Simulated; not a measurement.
# Cl− with C₃H₃N: structure and interaction energy

Aim: relax the pair, then compute its interaction energy with counterpoise at many levels, up to CCSD(T).

Method: PBE0-D4 structure, single points in def2-TZVPPD; program: unnamed code, Gaussian basis.

Levels: PBE-D4, revPBE-D4, BLYP-D4, r2SCAN-D4, B97M-V, PBE0-D4, B3LYP-D4, HSE06-D4, wB97X-V, wB97M-V, B2PLYP, Hartree-Fock, MP2, CCSD, CCSD(T). The reference is CCSD(T) extrapolated to the basis limit.

Cores are frozen in the correlated methods. B3LYP uses VWN-RPA correlation. B2PLYP carries no dispersion term here.

163 further runs of the same task are left out: 163 set aside as unsound or not needed. Runs told in other sessions of the task aren't counted.

### 1 The starting structure

The pair, from a GFN2-xTB docking trial: 8 atoms, charge -1, spin multiplicity 1.

Atoms are counted from 1 here; the program's logs count them from 0.

Bond lengths: C2–C3 1.351 Å, C2–H6 1.077 Å, C2–H7 1.074 Å, C3–C4 1.391 Å, C3–H8 1.084 Å, C4–N5 1.156 Å. Angles: C3–C2–H6 120.9°, C3–C2–H7 120.7°, H6–C2–H7 117.0°, C2–C3–C4 123.7°, C2–C3–H8 121.1°, C4–C3–H8 115.0°, C3–C4–N5 174.8°.

Coordinates:

```csv
atom,x (Å),y (Å),z (Å)
Cl1,0.0453,-0.1158,-2.6705
C2,0.1314,-0.7923,-0.2995
C3,-0.4530,0.1228,0.5047
C4,0.2418,1.1465,1.1406
N5,0.7863,1.9570,1.7592
H6,1.2024,-0.8302,-0.4061
H7,-0.4258,-1.6332,-0.6681
H8,-1.5284,0.1452,0.6397
```

Atoms 1 to 1 are fragment A (Cl−), the rest fragment B (C₃H₃N).

### 2 A first relaxation in a small basis

pre/in.yaml reads:

```yaml
crystal:
  periodic: [false, false, false]
  atoms:
    - {symbol: Cl, position_ang: [0.045300, -0.115800, -2.670500]}
    - {symbol: C, position_ang: [0.131400, -0.792300, -0.299500]}
    - {symbol: C, position_ang: [-0.453000, 0.122800, 0.504700]}
    - {symbol: C, position_ang: [0.241800, 1.146500, 1.140600]}
    - {symbol: N, position_ang: [0.786300, 1.957000, 1.759200]}
    - {symbol: H, position_ang: [1.202400, -0.830200, -0.406100]}
    - {symbol: H, position_ang: [-0.425800, -1.633200, -0.668100]}
    - {symbol: H, position_ang: [-1.528400, 0.145200, 0.639700]}
basis:
  gaussian: {orbitals: def2-SVPD}
total_charge: -1
hamiltonian: {xc: pbe, dispersion: d4}
relax: {f_tol: 0.03, max_steps: 250}
```

Started as:

```
$ dft run in.yaml --threads 4 --pin off --events-out ev --progress --plain --max-ram 9574MiB
```

Standard output, shortened:

```text
Functional definition: PBE
  name "PBE"
  cite "Perdew, Burke & Ernzerhof, Phys. Rev. Lett. 77, 3865 (1996) doi:10.1103/PhysRevLett.77.3865"
  parent pbe
[...]
1150 factors; their error is unknown
[...]
mean field -17155.60168974 eV, -630.4567336133 hartree, gradient 1.1e-5 eV, S^2 0.000000; 0 other end points of the search recorded, 0 dependent functions left out
[...]
reference -17155.60173730 eV, -630.4567353613 hartree; 23, 23 occupied and 108, 108 virtual orbitals, 1150 factors
relax step   1: F+E_penalty+E_count = -17155.78195981 eV  Δ(F+E_penalty+E_count) = +0.000e0 eV  max|allowed force component| = 2.184e0 eV/Å  Δτ_max = 0.0000 Å  (31 SCF iters, accepted)
[...]
Atom 0 at     0.107640    -0.410084    -3.087886 Å, force    -0.001763    -0.001073    -0.002252 eV/Å
Atom 1 at     0.120804    -0.740221    -0.268652 Å, force    -0.014344     0.018337     0.023229 eV/Å
Atom 2 at    -0.458653     0.140616     0.597706 Å, force     0.011509    -0.020427    -0.018267 eV/Å
Atom 3 at     0.246784     1.157488     1.298828 Å, force     0.013886     0.015193     0.004341 eV/Å
Atom 4 at     0.798735     1.993209     1.920214 Å, force    -0.014255    -0.017182    -0.004126 eV/Å
Atom 5 at     1.199160    -0.739412    -0.464118 Å, force    -0.002019     0.001717    -0.002931 eV/Å
Atom 6 at    -0.466810    -1.520238    -0.762338 Å, force     0.004479    -0.002439     0.001006 eV/Å
Atom 7 at    -1.547660     0.118643     0.766246 Å, force     0.002506     0.005874    -0.001001 eV/Å
Dipole moment:    -0.291492    -0.265120     1.082637 e Å
```

Wall time 5.5 s (4 threads of Intel Xeon 6975P-C, shared host).

Step by step:

```csv
step,energy from step 1 (eV),largest force component (eV/Å)
1,0.0000,2.1841
2,-0.1335,0.4793
3,-0.1618,0.3783
4,-0.1731,0.1989
5,-0.1780,0.1437
6,-0.1807,0.0730
7,-0.1813,0.0462
8,-0.1816,0.0232
```

Distances of close pairs at the start and the end, largest changes first:

```csv
bond,before (Å),after (Å),change (Å)
C3–C4,1.391,1.422,+0.031
C4–N5,1.156,1.179,+0.023
C2–H7,1.074,1.094,+0.020
C2–H6,1.077,1.096,+0.019
C3–H8,1.084,1.102,+0.018
C2–C3,1.351,1.365,+0.013
```

### 3 Relaxation at PBE0-D4

relax/in.yaml reads:

```yaml
crystal:
  periodic: [false, false, false]
  atoms:
    - {symbol: Cl, position_ang: [0.107640, -0.410084, -3.087886]}
    - {symbol: C, position_ang: [0.120804, -0.740221, -0.268652]}
    - {symbol: C, position_ang: [-0.458653, 0.140616, 0.597706]}
    - {symbol: C, position_ang: [0.246784, 1.157488, 1.298828]}
    - {symbol: N, position_ang: [0.798735, 1.993209, 1.920214]}
    - {symbol: H, position_ang: [1.199160, -0.739412, -0.464118]}
    - {symbol: H, position_ang: [-0.466810, -1.520238, -0.762338]}
    - {symbol: H, position_ang: [-1.547660, 0.118643, 0.766246]}
basis:
  gaussian: {orbitals: def2-TZVPD}
total_charge: -1
hamiltonian: {xc: pbe0, dispersion: d4}
relax: {f_tol: 0.005, max_steps: 200}
```

Started as:

```
$ dft run in.yaml --threads 4 --pin off --events-out ev --progress --plain --max-ram 9574MiB
```

Standard output:

```text
Functional definition: PBE0
  name "PBE0"
  cite "Adamo & Barone, J. Chem. Phys. 110, 6158 (1999) doi:10.1063/1.478522"
[... 2 set-up lines as earlier in the session ...]
  parameter a = 0.25
  parameter kappa = 0.804
  parameter beta = 0.06672455060314922
  exchange = (1 - a)*pbe_x(kappa = kappa, mu = beta*pi^2/3) + a*exact_x
  correlation = pbe_c(beta = beta)
1162 factors; their error is unknown
mean field evaluation 1: about -17162.8895 eV, gradient 3.6e1 eV
mean field evaluation 2: about -17158.9511 eV, gradient 5.7e1 eV
mean field evaluation 4: about -17165.7522 eV, gradient 3.1e0 eV
mean field evaluation 8: about -17165.8018 eV, gradient 4.4e-1 eV
mean field evaluation 16: about -17165.8021 eV, gradient 3.0e-5 eV
mean field -17165.80210234 eV, -630.8315918624 hartree, gradient 3.0e-5 eV, S^2 0.000000; 0 other end points of the search recorded, 0 dependent functions left out
the calculation of the forces begins
reference -17165.80214340 eV, -630.8315933714 hartree; 23, 23 occupied and 198, 198 virtual orbitals, 1162 factors
relax step   1: F+E_penalty+E_count = -17165.93997462 eV  Δ(F+E_penalty+E_count) = +0.000e0 eV  max|allowed force component| = 1.729e0 eV/Å  Δτ_max = 0.0000 Å  (29 SCF iters, accepted)
these checks for a lower state are left out or cut short: starts, cluster_reference, orbital_swaps, neighbouring_geometries, increment
1162 factors; their error is unknown
mean field -17165.86097152 eV, -630.8337552648 hartree, gradient 1.8e-5 eV, S^2 0.000000; 0 other end points of the search recorded, 0 dependent functions left out
the calculation of the forces begins
reference -17165.86101242 eV, -630.8337567678 hartree; 23, 23 occupied and 198, 198 virtual orbitals, 1162 factors
relax step   2: F+E_penalty+E_count = -17165.99914107 eV  Δ(F+E_penalty+E_count) = -5.917e-2 eV  max|allowed force component| = 2.506e-1 eV/Å  Δτ_max = 0.0334 Å  (34 SCF iters, accepted)
these checks for a lower state are left out or cut short: starts, cluster_reference, orbital_swaps, neighbouring_geometries, increment
1162 factors; their error is unknown
mean field -17165.86488198 eV, -630.8338989718 hartree, gradient 2.0e-5 eV, S^2 0.000000; 0 other end points of the search recorded, 0 dependent functions left out
the calculation of the forces begins
reference -17165.86492276 eV, -630.8339004703 hartree; 23, 23 occupied and 198, 198 virtual orbitals, 1162 factors
relax step   3: F+E_penalty+E_count = -17166.00233330 eV  Δ(F+E_penalty+E_count) = -3.192e-3 eV  max|allowed force component| = 9.049e-2 eV/Å  Δτ_max = 0.0515 Å  (33 SCF iters, accepted)
[... from here on, the SCF cycles and remarks between the steps are left out ...]
relax step   4: F+E_penalty+E_count = -17166.00513444 eV  Δ(F+E_penalty+E_count) = -2.801e-3 eV  max|allowed force component| = 4.920e-2 eV/Å  Δτ_max = 0.0467 Å  (34 SCF iters, accepted)
relax step   5: F+E_penalty+E_count = -17166.00524889 eV  Δ(F+E_penalty+E_count) = -1.145e-4 eV  max|allowed force component| = 4.228e-2 eV/Å  Δτ_max = 0.0029 Å  (35 SCF iters, accepted)
relax step   6: F+E_penalty+E_count = -17166.00788899 eV  Δ(F+E_penalty+E_count) = -2.640e-3 eV  max|allowed force component| = 7.198e-2 eV/Å  Δτ_max = 0.1154 Å  (32 SCF iters, accepted)
relax step   7: F+E_penalty+E_count = -17166.01106436 eV  Δ(F+E_penalty+E_count) = -3.175e-3 eV  max|allowed force component| = 1.536e-1 eV/Å  Δτ_max = 0.1755 Å  (33 SCF iters, accepted)
relax step   8: F+E_penalty+E_count = -17166.01802642 eV  Δ(F+E_penalty+E_count) = -6.962e-3 eV  max|allowed force component| = 1.754e-1 eV/Å  Δτ_max = 0.1951 Å  (33 SCF iters, accepted)
relax step   9: F+E_penalty+E_count = -17166.02907822 eV  Δ(F+E_penalty+E_count) = -1.105e-2 eV  max|allowed force component| = 2.521e-1 eV/Å  Δτ_max = 0.1950 Å  (32 SCF iters, accepted)
relax step  10: F+E_penalty+E_count = -17166.04593637 eV  Δ(F+E_penalty+E_count) = -1.686e-2 eV  max|allowed force component| = 3.889e-1 eV/Å  Δτ_max = 0.1934 Å  (33 SCF iters, accepted)
relax step  11: F+E_penalty+E_count = -17166.06979052 eV  Δ(F+E_penalty+E_count) = -2.385e-2 eV  max|allowed force component| = 3.886e-1 eV/Å  Δτ_max = 0.1901 Å  (32 SCF iters, accepted)
relax step  12: F+E_penalty+E_count = -17166.08639063 eV  Δ(F+E_penalty+E_count) = -1.660e-2 eV  max|allowed force component| = 2.238e-1 eV/Å  Δτ_max = 0.1950 Å  (33 SCF iters, accepted)
relax step  13: F+E_penalty+E_count = -17166.10777898 eV  Δ(F+E_penalty+E_count) = -2.139e-2 eV  max|allowed force component| = 1.812e-1 eV/Å  Δτ_max = 0.1934 Å  (33 SCF iters, accepted)
relax step  14: F+E_penalty+E_count = -17166.11843966 eV  Δ(F+E_penalty+E_count) = -1.066e-2 eV  max|allowed force component| = 2.778e-1 eV/Å  Δτ_max = 0.1949 Å  (34 SCF iters, accepted)
relax step  15: F+E_penalty+E_count = -17166.12265857 eV  Δ(F+E_penalty+E_count) = -4.219e-3 eV  max|allowed force component| = 4.482e-1 eV/Å  Δτ_max = 0.1349 Å  (34 SCF iters, accepted)
relax step  16: F+E_penalty+E_count = -17166.13187233 eV  Δ(F+E_penalty+E_count) = -9.214e-3 eV  max|allowed force component| = 2.021e-1 eV/Å  Δτ_max = 0.1202 Å  (35 SCF iters, accepted)
relax step  17: F+E_penalty+E_count = -17166.13490901 eV  Δ(F+E_penalty+E_count) = -3.037e-3 eV  max|allowed force component| = 6.002e-2 eV/Å  Δτ_max = 0.0928 Å  (34 SCF iters, accepted)
relax step  18: F+E_penalty+E_count = -17166.13564625 eV  Δ(F+E_penalty+E_count) = -7.372e-4 eV  max|allowed force component| = 3.416e-2 eV/Å  Δτ_max = 0.0488 Å  (34 SCF iters, accepted)
relax step  19: F+E_penalty+E_count = -17166.13743845 eV  Δ(F+E_penalty+E_count) = -1.792e-3 eV  max|allowed force component| = 1.474e-1 eV/Å  Δτ_max = 0.1765 Å  (34 SCF iters, accepted)
relax step  20: F+E_penalty+E_count = -17166.13892784 eV  Δ(F+E_penalty+E_count) = -1.489e-3 eV  max|allowed force component| = 1.554e-1 eV/Å  Δτ_max = 0.1396 Å  (33 SCF iters, accepted)
relax step  21: F+E_penalty+E_count = -17166.14090566 eV  Δ(F+E_penalty+E_count) = -1.978e-3 eV  max|allowed force component| = 1.437e-1 eV/Å  Δτ_max = 0.1953 Å  (34 SCF iters, accepted)
relax step  22: F+E_penalty+E_count = -17166.14436060 eV  Δ(F+E_penalty+E_count) = -3.455e-3 eV  max|allowed force component| = 1.764e-1 eV/Å  Δτ_max = 0.1950 Å  (35 SCF iters, accepted)
relax step  23: F+E_penalty+E_count = -17166.14878207 eV  Δ(F+E_penalty+E_count) = -4.421e-3 eV  max|allowed force component| = 2.492e-1 eV/Å  Δτ_max = 0.1935 Å  (35 SCF iters, accepted)
relax step  24: F+E_penalty+E_count = -17166.15075688 eV  Δ(F+E_penalty+E_count) = -1.975e-3 eV  max|allowed force component| = 3.125e-1 eV/Å  Δτ_max = 0.1749 Å  (33 SCF iters, accepted)
relax step  25: F+E_penalty+E_count = -17166.15256301 eV  Δ(F+E_penalty+E_count) = -1.806e-3 eV  max|allowed force component| = 2.194e-1 eV/Å  Δτ_max = 0.0623 Å  (34 SCF iters, accepted)
relax step  26: F+E_penalty+E_count = -17166.15415528 eV  Δ(F+E_penalty+E_count) = -1.592e-3 eV  max|allowed force component| = 7.696e-2 eV/Å  Δτ_max = 0.0143 Å  (34 SCF iters, accepted)
relax step  27: F+E_penalty+E_count = -17166.15444602 eV  Δ(F+E_penalty+E_count) = -2.907e-4 eV  max|allowed force component| = 6.989e-2 eV/Å  Δτ_max = 0.0314 Å  (35 SCF iters, accepted)
relax step  28: F+E_penalty+E_count = -17166.15463026 eV  Δ(F+E_penalty+E_count) = -1.842e-4 eV  max|allowed force component| = 3.012e-2 eV/Å  Δτ_max = 0.0249 Å  (35 SCF iters, accepted)
relax step  29: F+E_penalty+E_count = -17166.15465409 eV  Δ(F+E_penalty+E_count) = -2.384e-5 eV  max|allowed force component| = 1.227e-2 eV/Å  Δτ_max = 0.0018 Å  (35 SCF iters, accepted)
these checks for a lower state are left out or cut short: starts, cluster_reference, orbital_swaps, neighbouring_geometries, increment
1162 factors; their error is unknown
mean field -17166.01695357 eV, -630.8394874993 hartree, gradient 1.7e-5 eV, S^2 0.000000; 0 other end points of the search recorded, 0 dependent functions left out
the calculation of the forces begins
reference -17166.01699301 eV, -630.8394889489 hartree; 23, 23 occupied and 198, 198 virtual orbitals, 1162 factors
relax step  30: F+E_penalty+E_count = -17166.15466824 eV  Δ(F+E_penalty+E_count) = -1.415e-5 eV  max|allowed force component| = 8.059e-4 eV/Å  Δτ_max = 0.0023 Å  (36 SCF iters, accepted)
1162 factors; their error is unknown
mean field evaluation 224: about -17166.0170 eV, gradient 2.1e-4 eV
mean field -17166.01695357 eV, -630.8394874993 hartree, gradient 1.7e-5 eV, S^2 0.000000; 1 other end points of the search recorded, 0 dependent functions left out
the calculation of the forces begins
reference -17166.01699301 eV, -630.8394889489 hartree; 23, 23 occupied and 198, 198 virtual orbitals, 1162 factors
Total energy: -17166.15470768 eV, -630.8445498698 hartree
Atom 0 at    -1.844852    -1.128992    -2.320907 Å, force    -0.000334     0.000016     0.000003 eV/Å
Atom 1 at     0.856874    -0.314384    -0.385063 Å, force    -0.000486    -0.000018    -0.000136 eV/Å
Atom 2 at    -0.205465     0.168134     0.254200 Å, force     0.000499     0.000072     0.000125 eV/Å
Atom 3 at    -0.107888     0.865294     1.488685 Å, force    -0.000688     0.000024     0.000167 eV/Å
Atom 4 at    -0.050206     1.434313     2.492123 Å, force     0.000010    -0.000258    -0.000581 eV/Å
Atom 5 at     1.865170    -0.203285     0.000713 Å, force     0.000111     0.000150     0.000312 eV/Å
Atom 6 at     0.671732    -0.831749    -1.322680 Å, force     0.000082    -0.000143    -0.000272 eV/Å
Atom 7 at    -1.185366     0.010670    -0.207071 Å, force     0.000806     0.000157     0.000381 eV/Å
Dipole moment:     1.016859     0.356642     0.815930 e Å
```

It took 50 s on 4 threads of Intel Xeon 6975P-C, shared host; peak memory 0.58 GiB.

Relaxation path:

```csv
step,energy from step 1 (eV),largest force component (eV/Å)
1,0.0000,1.7295
2,-0.0592,0.2506
3,-0.0624,0.0905
4,-0.0652,0.0492
5,-0.0653,0.0423
6,-0.0679,0.0720
7,-0.0711,0.1536
8,-0.0781,0.1754
9,-0.0891,0.2521
10,-0.1060,0.3889
11,-0.1298,0.3886
12,-0.1464,0.2238
13,-0.1678,0.1812
14,-0.1785,0.2778
15,-0.1827,0.4482
16,-0.1919,0.2021
17,-0.1949,0.0600
18,-0.1957,0.0342
19,-0.1975,0.1474
20,-0.1990,0.1554
21,-0.2009,0.1437
22,-0.2044,0.1764
23,-0.2088,0.2492
24,-0.2108,0.3125
25,-0.2126,0.2194
26,-0.2142,0.0770
27,-0.2145,0.0699
28,-0.2147,0.0301
29,-0.2147,0.0123
30,-0.2147,0.0008
```

Distances of close pairs at the start and the end, largest changes first:

```csv
bond,before (Å),after (Å),change (Å)
C2–C3,1.365,1.330,-0.034
C4–N5,1.179,1.155,-0.024
C2–H6,1.096,1.085,-0.011
C3–H8,1.102,1.094,-0.008
C2–H7,1.094,1.087,-0.008
C3–C4,1.422,1.421,-0.001
```

The shortest distance between the fragments is Cl1–H8, 2.49 Å; measured against covalent radii the tightest is Cl1–C3, 3.32 Å.

Counterpoise needs three runs a level at this geometry: the pair (ab), and each fragment in the basis of the whole pair, with ghost atoms in place of the other (a, b).

### 4 wB97X-V/def2-TZVPPD

ab/in.yaml reads:

```yaml
crystal:
  periodic: [false, false, false]
  atoms:
    - {symbol: Cl, position_ang: [-1.844852, -1.128992, -2.320907]}
    - {symbol: C, position_ang: [0.856874, -0.314384, -0.385063]}
    - {symbol: C, position_ang: [-0.205465, 0.168134, 0.254200]}
    - {symbol: C, position_ang: [-0.107888, 0.865294, 1.488685]}
    - {symbol: N, position_ang: [-0.050206, 1.434313, 2.492123]}
    - {symbol: H, position_ang: [1.865170, -0.203285, 0.000713]}
    - {symbol: H, position_ang: [0.671732, -0.831749, -1.322680]}
    - {symbol: H, position_ang: [-1.185366, 0.010670, -0.207071]}
basis:
  gaussian: {orbitals: "def2-TZVPPD.json"}
total_charge: -1
hamiltonian: {xc: {name: wB97X-V}}
```

a/in.yaml reads:

```yaml
crystal:
  periodic: [false, false, false]
  atoms:
    - {symbol: Cl, position_ang: [-1.844852, -1.128992, -2.320907]}
basis:
  gaussian:
    orbitals: "def2-TZVPPD.json"
    ghost_atoms:
      - {symbol: C, position_ang: [0.856874, -0.314384, -0.385063]}
      - {symbol: C, position_ang: [-0.205465, 0.168134, 0.254200]}
      - {symbol: C, position_ang: [-0.107888, 0.865294, 1.488685]}
      - {symbol: N, position_ang: [-0.050206, 1.434313, 2.492123]}
      - {symbol: H, position_ang: [1.865170, -0.203285, 0.000713]}
      - {symbol: H, position_ang: [0.671732, -0.831749, -1.322680]}
      - {symbol: H, position_ang: [-1.185366, 0.010670, -0.207071]}
total_charge: -1
hamiltonian: {xc: {name: wB97X-V}}
```

b/in.yaml reads:

```yaml
crystal:
  periodic: [false, false, false]
  atoms:
    - {symbol: C, position_ang: [0.856874, -0.314384, -0.385063]}
    - {symbol: C, position_ang: [-0.205465, 0.168134, 0.254200]}
    - {symbol: C, position_ang: [-0.107888, 0.865294, 1.488685]}
    - {symbol: N, position_ang: [-0.050206, 1.434313, 2.492123]}
    - {symbol: H, position_ang: [1.865170, -0.203285, 0.000713]}
    - {symbol: H, position_ang: [0.671732, -0.831749, -1.322680]}
    - {symbol: H, position_ang: [-1.185366, 0.010670, -0.207071]}
basis:
  gaussian:
    orbitals: "def2-TZVPPD.json"
    ghost_atoms:
      - {symbol: Cl, position_ang: [-1.844852, -1.128992, -2.320907]}
hamiltonian: {xc: {name: wB97X-V}}
```

The basis file named in the input lies beside it (Basis Set Exchange, JSON).

Each run has its own folder and the same command.

Started as:

```
$ dft run in.yaml --threads 4 --pin off --events-out ev --progress --plain --max-ram 9574MiB
```

Log of ab, shortened:

```text
Functional definition: wB97X-V
  name "wB97X-V"
  cite "Mardirossian & Head-Gordon, Phys. Chem. Chem. Phys. 16, 9904 (2014) doi:10.1039/C3CP54374A"
  cite "Becke, J. Chem. Phys. 107, 8554 (1997) doi:10.1063/1.475007"
  cite "Vydrov & Van Voorhis, J. Chem. Phys. 133, 244103 (2010) doi:10.1063/1.3521275"
[...]
      + integral(e_c_pw_opposite_spin*poly(b97_u_opposite, cos0, cos1)) + vv10(b, c)
1205 factors; their error is unknown
316 factors; integrals over basis functions are off by at most 3.2e-5 eV
[...]
mean field -17172.52680243 eV, -631.0787200325 hartree, gradient 6.3e-5 eV, S^2 0.000000; 0 other end points of the search recorded, 0 dependent functions left out
reference -17172.52679985 eV, -631.0787199378 hartree; 23, 23 occupied and 227, 227 virtual orbitals, 1205 factors
Total energy: -17172.52679985 eV, -631.0787199378 hartree
```

Output in a, shortened:

```text
[... 5 set-up lines as earlier in the session ...]
[...]
      + integral(e_c_pw_opposite_spin*poly(b97_u_opposite, cos0, cos1)) + vv10(b, c)
1128 factors; their error is unknown
306 factors; integrals over basis functions are off by at most 4.0e-5 eV
[...]
mean field -12523.02930609 eV, -460.2128385847 hartree, gradient 8.1e-5 eV, S^2 0.000000; 0 other end points of the search recorded, 0 dependent functions left out
reference -12523.02930371 eV, -460.2128384973 hartree; 9, 9 occupied and 241, 241 virtual orbitals, 1128 factors
Total energy: -12523.02930371 eV, -460.2128384973 hartree
```

b printed, shortened:

```text
[... 5 set-up lines as earlier in the session ...]
[...]
      + integral(e_c_pw_opposite_spin*poly(b97_u_opposite, cos0, cos1)) + vv10(b, c)
1201 factors; their error is unknown
309 factors; integrals over basis functions are off by at most 4.1e-5 eV
[...]
mean field -4648.77034600 eV, -170.8391591659 hartree, gradient 1.2e-5 eV, S^2 0.000000; 0 other end points of the search recorded, 0 dependent functions left out
reference -4648.77034401 eV, -170.8391590926 hartree; 14, 14 occupied and 236, 236 virtual orbitals, 1201 factors
Total energy: -4648.77034401 eV, -170.8391590926 hartree
```

They took 3.3 s (ab), 2.6 s (a), 2.7 s (b) on 4 threads of Intel Xeon 6975P-C, shared host; peak memory 0.63 GiB.

Interaction energy, ab − a − b: -727 meV.

(Continued in part 2 of 3.)
